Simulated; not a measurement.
# HClF2: what a guessed cell relaxes into, part 2 of 3

The task: take a trial cell of HClF2 to zero force and stress.

DFT PBE+D3(BJ), scalar-relativistic, plane waves, PAW.

### Step 4. Coarse relaxation

File input.yaml:

```yaml
crystal:
  lattice:
    - [2.93890686, 0.0, 0.0]
    - [0.0, 2.93890686, 0.0]
    - [0.0, 0.0, 6.22608407]
  atoms:
    - { symbol: H, position: [0.0, 0.0, 0.0] }
    - { symbol: Cl, position: [0.0, 0.0, 0.5] }
    - { symbol: F, position: [0.5, 0.5, 0.234109], spin: 1.0 }
    - { symbol: F, position: [0.5, 0.5, 0.765891], spin: 1.0 }
basis:
  ecutwfc: 420
kpoints:
  mp_grid: { grid: [6, 6, 4] }
hamiltonian:
  xc: pbe
  dispersion: d3bj
scf:
  occupations: { method: gaussian, width: 0.1 }
  lower_state_search: "off"
output:
  forces: true
  stress: true
  eigenvalues: true
  populations: true
magnetization:
  spin_polarized: true
relax:
  adjacent_minimum: "off"
  f_tol: 0.04
  max_steps: 70
  cell: { stress_tol: 0.4 }
```

Started as:

```
> dft run input.yaml --threads 1 --pin off --max-ram 2560MiB --backend cpu --events-out ev --progress --plain --runs-dir out
```

The log of the run:

```text
Warning: RAYON_NUM_THREADS=1 ignored (pool sized by the plan → 1); use --threads N
Engine: dft, aarch64-unknown-linux-gnu
Pseudopotentials: kind: paw
Pseudopotential: H, paw, valence charge 1, recommended cutoff 420 eV (normal), H.paw
Pseudopotential: Cl, paw, valence charge 7, recommended cutoff 420 eV (normal), Cl.paw
Pseudopotential: F, paw, valence charge 7, recommended cutoff 420 eV (normal), F.paw
Functional definition: PBE
  parameter kappa = 0.804
  parameter beta = 0.06672455060314922
  exchange = pbe_x(kappa = kappa, mu = beta*pi^2/3)
  correlation = pbe_c(beta = beta)
Crystal: 4 atoms, lattice volume = 53.776 Å³
Basis set: ecut = 420 eV, 1041 PW (Γ), exchange–correlation on 40×40×90 points (8 copies of the dense FFT grid, shifted against one another)
Bands: 16, of which v1, the nominal top of the filled ones, is band 11 counted from 1 (10 counted from 0)
Symmetry: 16 space group operations
Space group: P4/mmm (ITA 123), of the structure as read, at distance tolerance 3.8e-5 Å
Magnetic group: BNS 123.339 (UNI 999), of the structure as read, at distance tolerance 3.8e-5 Å
k-points: 30 of 144
Non-local potential: H, projectors of the file, l = 0: 2, l = 1: 1
Non-local potential: Cl, projectors of the file, l = 0: 2, l = 1: 2, l = 2: 2
Non-local potential: F, projectors of the file, l = 0: 2, l = 1: 2, l = 2: 1
PAW form: soft (Blöchl's): semilocal exchange-correlation on the pseudo side does not see the compensation charge
PAW one-centre angular grid: H, 110 points (default); XC on 64 Gauss nodes
PAW one-centre angular grid: Cl, 110 points (default); XC on 64 Gauss nodes
PAW one-centre angular grid: F, 110 points (default); XC on 64 Gauss nodes
Starting moments: Σ|m| = 2 μB on 2 of 4 sites
Initial wavefunctions: pseudopotential atomic-orbital guess
Functional: x = pbe(κ = 0.804, μ = 0.2195149727645171), c = pbe(β = 0.06672455060314922)
SCF iter   1: F=—  HF=-2703.869236 eV  |F-HF|=—  |Δ(HF+E_count)|=         —  Δρ=5.96e-2 (↑3.67e-2 ↓5.96e-2)  dr2=2.33e0  dr2_m=8.32e-1  M=1.330 μB ∫|m|=1.494 μB  β_m=0.30  ethr=3.10e-3  ⟨swp⟩=7.4  Hψ=4967  notcnv=0
preconditioner: auto → none  [metal: Δε(μ)=0.015 eV  Ē_g=14.556 eV  σ=0.100 eV  W_gap=0.08  n_scr=8 (ndim 8)  ℏωp=23.8 eV  f_vac=0.000  D(μ)=2.90/eV (n_scr^D=30)  sad-step TF]
SCF iter   2: F=—  HF=-2703.725602 eV  |F-HF|=—  |Δ(HF+E_count)|=   1.44e-1  Δρ=3.15e-2 (↑3.15e-2 ↓2.96e-2)  dr2=9.02e-1  dr2_m=3.48e-1  M=1.333 μB ∫|m|=1.531 μB  β_m=0.30  ethr=3.10e-3  ⟨swp⟩=2.0  Hψ=1662  notcnv=0  defer=17
SCF iter   3: F=—  HF=-2703.755469 eV  |F-HF|=—  |Δ(HF+E_count)|=   2.99e-2  Δρ=4.03e-2 (↑1.98e-2 ↓4.03e-2)  dr2=1.09e0  dr2_m=4.14e-1  M=1.237 μB ∫|m|=1.521 μB  β_m=0.30  ethr=3.10e-3  ⟨swp⟩=2.4  Hψ=1402  notcnv=0  defer=17
SCF iter   4: F=—  HF=-2703.715991 eV  |F-HF|=—  |Δ(HF+E_count)|=   3.95e-2  Δρ=1.77e-2 (↑1.77e-2 ↓1.31e-2)  dr2=3.58e-2  dr2_m=1.09e-1  M=1.333 μB ∫|m|=1.617 μB  β_m=0.30  ethr=3.10e-3  ⟨swp⟩=1.9  Hψ=1520  notcnv=0  defer=24
SCF iter   5: F=—  HF=-2703.740948 eV  |F-HF|=—  |Δ(HF+E_count)|=   2.50e-2  Δρ=1.16e-2 (↑1.16e-2 ↓1.08e-2)  dr2=2.80e-3  dr2_m=6.17e-2  M=1.334 μB ∫|m|=1.652 μB  β_m=0.30  ethr=1.63e-4  ⟨swp⟩=2.5  Hψ=1769  notcnv=0  defer=23
SCF iter   6: F=—  HF=-2703.762120 eV  |F-HF|=—  |Δ(HF+E_count)|=   2.12e-2  Δρ=1.09e-2 (↑8.46e-3 ↓1.09e-2)  dr2=7.23e-3  dr2_m=4.59e-2  M=1.334 μB ∫|m|=1.688 μB  β_m=0.30  ethr=1.27e-5  ⟨swp⟩=2.3  Hψ=1432  notcnv=0  defer=23
SCF iter   7: F=—  HF=-2703.777933 eV  |F-HF|=—  |Δ(HF+E_count)|=   1.58e-2  Δρ=7.91e-3 (↑7.91e-3 ↓4.52e-3)  dr2=1.63e-2  dr2_m=1.79e-2  M=1.353 μB ∫|m|=1.731 μB  β_m=1.00  ethr=1.27e-5  ⟨swp⟩=2.0  Hψ=1530  notcnv=0  defer=23
SCF iter   8: F=—  HF=-2703.802645 eV  |F-HF|=—  |Δ(HF+E_count)|=   2.47e-2  Δρ=5.94e-3 (↑2.19e-3 ↓5.94e-3)  dr2=2.08e-2  dr2_m=7.63e-3  M=1.356 μB ∫|m|=1.842 μB  β_m=0.30  ethr=1.27e-5  ⟨swp⟩=2.0  Hψ=1926  notcnv=0  defer=17
SCF iter   9: F=—  HF=-2703.807834 eV  |F-HF|=—  |Δ(HF+E_count)|=   5.19e-3  Δρ=5.64e-3 (↑1.89e-3 ↓5.64e-3)  dr2=2.38e-2  dr2_m=6.20e-3  M=1.367 μB ∫|m|=1.880 μB  β_m=1.00  ethr=1.27e-5  ⟨swp⟩=1.2  Hψ=1173  notcnv=0  defer=16
SCF iter  10: F=—  HF=-2703.821151 eV  |F-HF|=—  |Δ(HF+E_count)|=   1.33e-2  Δρ=6.16e-3 (↑2.56e-3 ↓6.16e-3)  dr2=4.35e-2  dr2_m=6.19e-3  M=1.423 μB ∫|m|=2.031 μB  β_m=1.00  ethr=1.27e-5  ⟨swp⟩=2.1  Hψ=1523  notcnv=0  defer=16
SCF iter  11: F=—  HF=-2703.831567 eV  |F-HF|=—  |Δ(HF+E_count)|=   1.04e-2  Δρ=7.24e-3 (↑3.11e-3 ↓7.24e-3)  dr2=5.59e-2  dr2_m=8.08e-3  M=1.501 μB ∫|m|=2.191 μB  β_m=1.00  ethr=1.27e-5  ⟨swp⟩=2.2  Hψ=1517  notcnv=0  defer=15
SCF iter  12: F=—  HF=-2703.842294 eV  |F-HF|=—  |Δ(HF+E_count)|=   1.07e-2  Δρ=8.67e-3 (↑3.55e-3 ↓8.67e-3)  dr2=8.13e-2  dr2_m=9.86e-3  M=1.585 μB ∫|m|=2.350 μB  β_m=1.00  ethr=1.27e-5  ⟨swp⟩=2.2  Hψ=1488  notcnv=0  defer=15
SCF iter  13: F=—  HF=-2703.851256 eV  |F-HF|=—  |Δ(HF+E_count)|=   8.96e-3  Δρ=9.74e-3 (↑4.40e-3 ↓9.74e-3)  dr2=9.19e-2  dr2_m=1.20e-2  M=1.688 μB ∫|m|=2.510 μB  β_m=1.00  ethr=1.27e-5  ⟨swp⟩=2.2  Hψ=1494  notcnv=0  defer=15
SCF iter  14: F=—  HF=-2703.862103 eV  |F-HF|=—  |Δ(HF+E_count)|=   1.08e-2  Δρ=1.14e-2 (↑4.76e-3 ↓1.14e-2)  dr2=1.40e-1  dr2_m=1.39e-2  M=1.765 μB ∫|m|=2.650 μB  β_m=1.00  ethr=1.27e-5  ⟨swp⟩=2.2  Hψ=1472  notcnv=0  defer=15
SCF iter  15: F=—  HF=-2703.867632 eV  |F-HF|=—  |Δ(HF+E_count)|=   5.53e-3  Δρ=1.21e-2 (↑5.37e-3 ↓1.21e-2)  dr2=1.44e-1  dr2_m=1.53e-2  M=1.858 μB ∫|m|=2.779 μB  β_m=1.00  ethr=1.27e-5  ⟨swp⟩=2.3  Hψ=1459  notcnv=0  defer=14
SCF iter  16: F=—  HF=-2703.867245 eV  |F-HF|=—  |Δ(HF+E_count)|=   3.86e-4  Δρ=1.13e-2 (↑5.62e-3 ↓1.13e-2)  dr2=1.09e-1  dr2_m=1.28e-2  M=1.954 μB ∫|m|=2.879 μB  β_m=1.00  ethr=1.27e-5  ⟨swp⟩=2.3  Hψ=1596  notcnv=0  defer=14
SCF iter  17: F=—  HF=-2703.868618 eV  |F-HF|=—  |Δ(HF+E_count)|=   1.37e-3  Δρ=1.11e-2 (↑5.64e-3 ↓1.11e-2)  dr2=1.15e-1  dr2_m=9.94e-3  M=1.984 μB ∫|m|=2.931 μB  β_m=0.30  ethr=1.27e-5  ⟨swp⟩=2.0  Hψ=1289  notcnv=0  defer=15
Mixer restart at iter 17: flushing history
spin-set hold released at iteration 17 (site moments' squared step at or under half its running peak, from the soft ceiling on): the magnetisation degrees of freedom join the quasi-Newton model from the next iteration; the mixer history was flushed
SCF iter  18: F=—  HF=-2703.861292 eV  |F-HF|=—  |Δ(HF+E_count)|=   7.33e-3  Δρ=6.90e-3 (↑4.16e-3 ↓6.90e-3)  dr2=5.20e-2  dr2_m=2.87e-3  M=1.989 μB ∫|m|=2.767 μB  β_m=0.26  ethr=1.27e-5  ⟨swp⟩=2.0  Hψ=1873  notcnv=0  defer=16
SCF iter  19: F=—  HF=-2703.854983 eV  |F-HF|=—  |Δ(HF+E_count)|=   6.31e-3  Δρ=3.14e-3 (↑2.80e-3 ↓3.14e-3)  dr2=8.43e-3  dr2_m=1.02e-3  M=1.983 μB ∫|m|=2.853 μB  β_m=0.37  ethr=1.27e-5  ⟨swp⟩=2.0  Hψ=1928  notcnv=0  defer=17
SCF iter  20: F=—  HF=-2703.854685 eV  |F-HF|=—  |Δ(HF+E_count)|=   2.99e-4  Δρ=8.98e-4 (↑8.98e-4 ↓8.45e-4)  dr2=1.26e-3  dr2_m=1.41e-4  M=1.987 μB ∫|m|=2.838 μB  β_m=0.32  ethr=1.27e-5  ⟨swp⟩=2.6  Hψ=1541  notcnv=0  defer=17
SCF iter  21: F=—  HF=-2703.854708 eV  |F-HF|=—  |Δ(HF+E_count)|=   2.36e-5  Δρ=6.18e-4 (↑3.68e-4 ↓6.18e-4)  dr2=2.30e-4  dr2_m=9.66e-5  M=1.982 μB ∫|m|=2.839 μB  β_m=0.37  ethr=5.74e-6  ⟨swp⟩=1.0  Hψ=943  notcnv=0  defer=17
SCF iter  22: F=—  HF=-2703.854833 eV  |F-HF|=—  |Δ(HF+E_count)|=   1.25e-4  Δρ=4.28e-4 (↑1.55e-4 ↓4.28e-4)  dr2=6.03e-5  dr2_m=3.75e-5  M=1.985 μB ∫|m|=2.845 μB  β_m=0.68  ethr=1.05e-6  ⟨swp⟩=1.8  Hψ=1275  notcnv=0  defer=17
SCF iter  23: F=—  HF=-2703.854912 eV  |F-HF|=—  |Δ(HF+E_count)|=   7.91e-5  Δρ=3.08e-4 (↑5.65e-5 ↓3.08e-4)  dr2=4.32e-5  dr2_m=1.33e-5  M=1.987 μB ∫|m|=2.849 μB  β_m=0.81  ethr=2.74e-7  ⟨swp⟩=2.4  Hψ=1467  notcnv=0  defer=18
SCF iter  24: F=—  HF=-2703.854916 eV  |F-HF|=—  |Δ(HF+E_count)|=   3.33e-6  Δρ=1.22e-4 (↑2.60e-5 ↓1.22e-4)  dr2=7.07e-6  dr2_m=2.47e-6  M=1.988 μB ∫|m|=2.850 μB  β_m=0.84  ethr=1.97e-7  ⟨swp⟩=1.7  Hψ=1236  notcnv=0  defer=18
SCF iter  25: F=—  HF=-2703.854916 eV  |F-HF|=—  |Δ(HF+E_count)|=   8.56e-7  Δρ=4.24e-5 (↑6.46e-6 ↓4.24e-5)  dr2=8.73e-7  dr2_m=2.80e-7  M=1.988 μB ∫|m|=2.851 μB  β_m=0.92  ethr=3.21e-8  ⟨swp⟩=1.7  Hψ=1198  notcnv=0  defer=18
iter 26 did not close the SCF: its close was put off for a magnetic moment that had not settled (scf_convergence_deferred on its scf_iter line)
SCF iter  26: F=-2703.854917 eV  HF=-2703.854917 eV  |F-HF|=4.61e-8  |Δ(HF+E_count)|=   2.47e-7  Δρ=1.17e-5 (↑2.16e-6 ↓1.17e-5)  dr2=9.32e-8  dr2_m=2.23e-8  M=1.988 μB ∫|m|=2.851 μB  β_m=0.96  ethr=4.55e-10  ⟨swp⟩=4.8  Hψ=4125  notcnv=0
iter 27 did not close the SCF: its close was put off until two iterations running show no level that it waits for move by more than its bar (scf_convergence_deferred on its scf_iter line)
SCF iter  27: F=-2703.854917 eV  HF=-2703.854917 eV  |F-HF|=4.46e-11  |Δ(HF+E_count)|=   2.45e-8  Δρ=1.02e-6 (↑6.54e-7 ↓1.02e-6)  dr2=3.47e-10  dr2_m=2.34e-10  M=1.988 μB ∫|m|=2.851 μB  β_m=0.96  ethr=4.23e-10  ⟨swp⟩=2.0  Hψ=2897  notcnv=0
SCF iter  28: F=-2703.854917 eV  HF=-2703.854917 eV  |F-HF|=8.20e-10  |Δ(HF+E_count)|=  1.78e-10  Δρ=1.21e-6 (↑2.19e-7 ↓1.21e-6)  dr2=1.13e-9  dr2_m=1.50e-10  M=1.988 μB ∫|m|=2.851 μB  ethr=1.58e-12  ⟨swp⟩=1.0  Hψ=2750  notcnv=0
SCF 1 converged in 28 iterations: F = -2703.854917 eV  dr2 = 1.13e-9
relax step   1: F+E_penalty+E_count = -2703.85491666 eV  Δ(F+E_penalty+E_count) = +0.000e0 eV  max|allowed force component| = 5.620e-1 eV/Å  Δτ_max = 0.0000 Å  P = -4.478 GPa  Ω = 53.776 Å³  (28 SCF iters, dr2 threshold 1.00e-7 eV, accepted)
[... from here on, the SCF cycles and remarks between the steps are left out ...]
relax step   2: F+E_penalty+E_count = -2704.30966835 eV  Δ(F+E_penalty+E_count) = -4.548e-1 eV  max|allowed force component| = 6.524e-1 eV/Å  Δτ_max = 0.1892 Å  P = -6.363 GPa  Ω = 48.574 Å³  energy of the carried Pulay correction = +1.688e-2 eV  (17 SCF iters, dr2 threshold 4.00e-7 eV, accepted)
relax step   3: F+E_penalty+E_count = -2704.72593347 eV  Δ(F+E_penalty+E_count) = -4.163e-1 eV  max|allowed force component| = 6.754e-1 eV/Å  Δτ_max = 0.1175 Å  P = -3.566 GPa  Ω = 44.268 Å³  energy of the carried Pulay correction = +3.221e-2 eV  (13 SCF iters, dr2 threshold 4.00e-7 eV, accepted)
relax step   4: F+E_penalty+E_count = -2705.21594685 eV  Δ(F+E_penalty+E_count) = -4.900e-1 eV  max|allowed force component| = 1.992e-2 eV/Å  Δτ_max = 0.1934 Å  P = +2.480 GPa  Ω = 41.435 Å³  energy of the carried Pulay correction = +4.306e-2 eV  (15 SCF iters, dr2 threshold 4.00e-7 eV, accepted)
relax step   5: F+E_penalty+E_count = -2705.36871717 eV  Δ(F+E_penalty+E_count) = -1.528e-1 eV  max|allowed force component| = 1.407e-1 eV/Å  Δτ_max = 0.0482 Å  P = +2.670 GPa  Ω = 41.861 Å³  energy of the carried Pulay correction = +4.139e-2 eV  (12 SCF iters, dr2 threshold 4.00e-7 eV, accepted)
relax step   6: F+E_penalty+E_count = -2705.41908881 eV  Δ(F+E_penalty+E_count) = -5.037e-2 eV  max|allowed force component| = 5.396e-1 eV/Å  Δτ_max = 0.0017 Å  P = +0.100 GPa  Ω = 43.112 Å³  energy of the carried Pulay correction = +3.656e-2 eV  (11 SCF iters, dr2 threshold 4.00e-7 eV, accepted)
relax step   7: F+E_penalty+E_count = -2705.42345215 eV  Δ(F+E_penalty+E_count) = -4.363e-3 eV  max|allowed force component| = 6.910e-1 eV/Å  Δτ_max = 0.0933 Å  P = +2.581 GPa  Ω = 44.044 Å³  energy of the carried Pulay correction = +3.304e-2 eV  (13 SCF iters, dr2 threshold 4.00e-7 eV, accepted)
relax step   8: F+E_penalty+E_count = -2705.44934015 eV  Δ(F+E_penalty+E_count) = -2.589e-2 eV  max|allowed force component| = 2.852e-2 eV/Å  Δτ_max = 0.0329 Å  P = +0.175 GPa  Ω = 44.466 Å³  energy of the carried Pulay correction = +3.148e-2 eV  (11 SCF iters, dr2 threshold 4.00e-7 eV, accepted)
relax step   9: F+E_penalty+E_count = -2705.47396652 eV  Δ(F+E_penalty+E_count) = -2.463e-2 eV  max|allowed force component| = 1.433e-2 eV/Å  Δτ_max = 0.0000 Å  P = +0.776 GPa  Ω = 44.466 Å³  stress off target by 2.59e0 GPa  SCF on the basis re-selected at this cell (its energy is not comparable with the rows above)  (9 SCF iters)
relax step  10: F+E_penalty+E_count = -2705.48351250 eV  Δ(F+E_penalty+E_count) = -9.546e-3 eV  max|allowed force component| = 3.325e-2 eV/Å  Δτ_max = 0.0185 Å  P = +0.294 GPa  Ω = 45.419 Å³  energy of the carried Pulay correction = -2.747e-3 eV  (10 SCF iters, dr2 threshold 4.00e-7 eV, accepted)
relax step  11: F+E_penalty+E_count = -2705.48395213 eV  Δ(F+E_penalty+E_count) = -4.396e-4 eV  max|allowed force component| = 1.042e-2 eV/Å  Δτ_max = 0.0166 Å  P = -0.047 GPa  Ω = 46.232 Å³  energy of the carried Pulay correction = -5.170e-3 eV  (10 SCF iters, dr2 threshold 4.00e-7 eV, accepted)
relax step  12: F+E_penalty+E_count = -2705.49248702 eV  Δ(F+E_penalty+E_count) = -8.535e-3 eV  max|allowed force component| = 1.134e-2 eV/Å  Δτ_max = 0.0000 Å  P = +0.315 GPa  Ω = 46.232 Å³  stress off target by 8.15e-1 GPa  SCF on the basis re-selected at this cell (its energy is not comparable with the rows above)  (8 SCF iters)
relax step  13: F+E_penalty+E_count = -2705.49259682 eV  Δ(F+E_penalty+E_count) = -1.098e-4 eV  max|allowed force component| = 1.090e-2 eV/Å  Δτ_max = 0.0105 Å  P = +0.185 GPa  Ω = 46.800 Å³  energy of the carried Pulay correction = -1.730e-3 eV  (10 SCF iters, dr2 threshold 4.00e-7 eV, accepted)
relax step  14: F+E_penalty+E_count = -2705.49451561 eV  Δ(F+E_penalty+E_count) = -1.919e-3 eV  max|allowed force component| = 1.120e-2 eV/Å  Δτ_max = 0.0000 Å  P = +0.215 GPa  Ω = 46.800 Å³  stress off target by 4.23e-1 GPa  SCF on the basis re-selected at this cell (its energy is not comparable with the rows above)  (7 SCF iters)
relax step  15: F+E_penalty+E_count = -2705.49350075 eV  Δ(F+E_penalty+E_count) = +1.015e-3 eV  max|allowed force component| = 3.974e-3 eV/Å  Δτ_max = 0.0070 Å  P = +0.025 GPa  Ω = 47.279 Å³  energy of the carried Pulay correction = -1.570e-3 eV  (8 SCF iters, dr2 threshold 4.00e-7 eV, accepted)
relax step  16: F+E_penalty+E_count = -2705.49509782 eV  Δ(F+E_penalty+E_count) = -1.597e-3 eV  max|allowed force component| = 4.206e-3 eV/Å  Δτ_max = 0.0000 Å  P = +0.038 GPa  Ω = 47.279 Å³  stress off target by 1.30e-1 GPa  SCF on the basis re-selected at this cell (its energy is not comparable with the rows above)  (6 SCF iters)
basis re-selected at this cell: Δ(F+E_penalty+E_count) = -1.597e-3 eV, ΔP = +0.012 GPa vs the last step (what re-selecting the basis moved, of the pressure what is left beyond the Pulay correction that the steps carried, after the strain that the cell walked since its last selection, with what the two solves' SCF thresholds leave and, on support functions, any second-order correction that the steps lacked; it is no measure of the basis error at this ecutwfc). This SCF's stress stands 1.30e-1 GPa from its target on what of the cell is left free (relax.cell.stress_tol is 4.00e-1 GPa) and its largest allowed force component is 4.21e-3 eV/Å (relax.f_tol is 4.00e-2 eV/Å): within both
SCF converged after 6 iterations
Magnetization: 1.1077 μB (11.5538 up, 10.4462 down)
Absolute magnetization: 1.2198 μB (∫|ρ↑−ρ↓|, with the PAW one-centre terms)
Spin contamination: 0.0055 ħ² per cell (⟨S²⟩ above its minimum at these occupations)
Per-site moments (μB) at R_I (Å): [(-0.03294091307107505, 0.8308493722574503), (0.1796360841104903, 1.031088630321113), (0.4412460934805335, 0.7968407559653685), (0.44124609348053356, 0.7968407559653685)]
Free energy (F): -2705.495098 eV
Harris-Foulkes:  -2705.495098 eV  (|F-HF|=2.37e-9)
Internal energy: -2705.487257 eV  (E = F + TS)
E sigma→0 (E₀):  -2705.491177 eV
Entropy (-TS):   -0.007841 eV (-1.960 meV/atom)
Fermi energy:    1.804102 eV
--- Per-component energies (eV) ---
  E_band       = -121.064291
  E_kinetic    = 573.253448
  E_local      = -1541.998832  (includes V_loc(G=0)·N_el)
  E_nonlocal   = 177.315457
  E_hartree    = 563.754014
  E_xc         = -270.246338
  E_vxc        = -331.074833  (∫ρ·V_xc dr)
  E_paw        = -1057.919079  (= ΣΔE_a)
  E_vpaw       = -126.071645  (= ΣTr[D̂ρ^β])
  E_aug_tail   = 0.003807  (compensation charges beyond the density's cutoff)
  E_ewald      = -1149.242357
  E_disp       = -0.407377  (pairwise vdW)
  E_smearing   = -0.007841  (= −TS)
  E_closure    = -0.000000  (closes the sum)
  Σ components = -2705.495098   (vs F -2705.495098, Δ=0.00e0)
--- Forces (eV/Å), atoms counted from 1 ---
  atom   1  H     -0.00000000    -0.00000000     0.00000000
  atom   2  Cl     0.00000000    -0.00000000     0.00000000
  atom   3  F      0.00000000     0.00000000     0.00420603
  atom   4  F      0.00000000     0.00000000    -0.00420603
  max |Σ_I F_I| component: 2.17e-19 eV/Å
--- Stress (GPa, compression-positive) ---
       -0.008454       0.000000       0.000000
        0.000000      -0.008454       0.000000
        0.000000       0.000000       0.130151
  P = ⅓ Tr σ = 0.0377 GPa (0.377 kbar)
--- Band table (eV; the first three rows and the last of 60) ---
  k-point 0 ↑: bands = ["-21.1772", "-19.6361", "-15.3078", "-4.2055", "-2.3505", "-0.0910", "-0.0910", "0.2115", "0.6760", "0.6760", "2.8173", "3.2068", "3.2068", "11.0757", "11.9348", "13.4193"]
  k-point 1 ↑: bands = ["-21.1767", "-19.6373", "-15.3057", "-4.3019", "-2.1102", "-0.0906", "-0.0906", "0.0106", "0.6759", "0.6759", "2.8751", "3.2072", "3.2072", "10.8105", "11.9350", "14.0562"]
  k-point 2 ↑: bands = ["-21.1762", "-19.6385", "-15.3037", "-4.3850", "-1.8431", "-0.2254", "-0.0904", "-0.0904", "0.6755", "0.6755", "2.9285", "3.2076", "3.2076", "10.6076", "11.9351", "14.3115"]
  k-point 29 ↓: bands = ["-19.1373", "-17.8507", "-10.2543", "-2.9472", "-2.9472", "-2.0191", "-2.0191", "-1.1195", "-0.6675", "-0.6675", "1.6931", "2.3161", "3.0659", "8.1541", "13.2427", "13.2427"]
--- Relaxed structure (12 steps of the walk, 12 accepted, 4 SCFs on fresh bases) ---
  F+E_penalty+E_count = -2705.49509782 eV   max|allowed force component| = 4.206e-3 eV/Å   (the final SCF, on the basis selected at the relaxed cell)
  cell:  # Å, volume = 47.2789 Å³
    - [2.499608800778456, -2.6242315246095935e-34, 0.0]
    - [-2.6242315246095935e-34, 2.499608800778456, 0.0]
    - [0.0, 0.0, 7.566984301637513]
  atoms:
    - { symbol: H, position: [8.431509433862704e-35, 6.991593211760914e-35, 7.662102704206208e-19] }
    - { symbol: Cl, position: [-5.588474848668391e-34, -1.5327108230816831e-35, 0.49999999999999994] }
    - { symbol: F, position: [0.49999999999999994, 0.49999999999999994, 0.1276423399978918] }
    - { symbol: F, position: [0.49999999999999994, 0.49999999999999994, 0.8723576600021082] }
--- Löwdin populations: 4 sites ---
  site symbol       q [e]    m [muB]
     0      H      0.5102    -0.0389
     1     Cl      6.8661     0.2004
     2      F      7.2778     0.4739
     3      F      7.2778     0.4739
  spilling = 0.003091 (of n_electrons = 22.000000)
```

Wall time 52 s (1 thread of Arm Neoverse V2, shared host); peak memory 0.33 GiB.

The steps of the relaxation:

```csv
step,energy from step 1 (eV/cell),largest force component (eV/Å),pressure (GPa),volume (Å³)
1,0.0000,0.5620,-4.48,53.78
2,-0.4548,0.6524,-6.36,48.57
3,-0.8710,0.6754,-3.57,44.27
4,-1.3610,0.0199,2.48,41.44
5,-1.5138,0.1407,2.67,41.86
6,-1.5642,0.5396,0.10,43.11
7,-1.5685,0.6910,2.58,44.04
8,-1.5944,0.0285,0.18,44.47
9,-1.6190,0.0143,0.78,44.47
10,-1.6286,0.0332,0.29,45.42
11,-1.6290,0.0104,-0.05,46.23
12,-1.6376,0.0113,0.31,46.23
13,-1.6377,0.0109,0.18,46.80
14,-1.6396,0.0112,0.22,46.80
15,-1.6386,0.0040,0.03,47.28
16,-1.6402,0.0042,0.04,47.28
```

Step 1 is the start. Steps 9, 12, 14, 16 each repeat the geometry before them on a plane-wave basis chosen anew, so the energy can jump there without any move. The walk judges its steps with a correction for the finite basis (Pulay term) that this column leaves out, so accepted steps can climb here and lower ones be refused.

|  | before | after | change |
| --- | --- | --- | --- |
| a (Å) | 2.939 | 2.500 | -14.9 % |
| b (Å) | 2.939 | 2.500 | -14.9 % |
| c (Å) | 6.226 | 7.567 | +21.5 % |
| volume (Å³/atom) | 13.44 | 11.82 | -12.1 % |
| shortest distance (Å) | 2.538 | 1.932 | -23.9 % |
| space group (0.01 Å) | P4/mmm | P4/mmm | same |

Forces and stress were held to the start's 16 operations: a distortion of lower symmetry was not tested.

Site by site:

```csv
atom,moment in the atom's sphere (μB),Löwdin electrons
H1,-0.03,0.51
Cl2,0.18,6.87
F3,0.44,7.28
F4,0.44,7.28
```

[end of part 2 of 3]
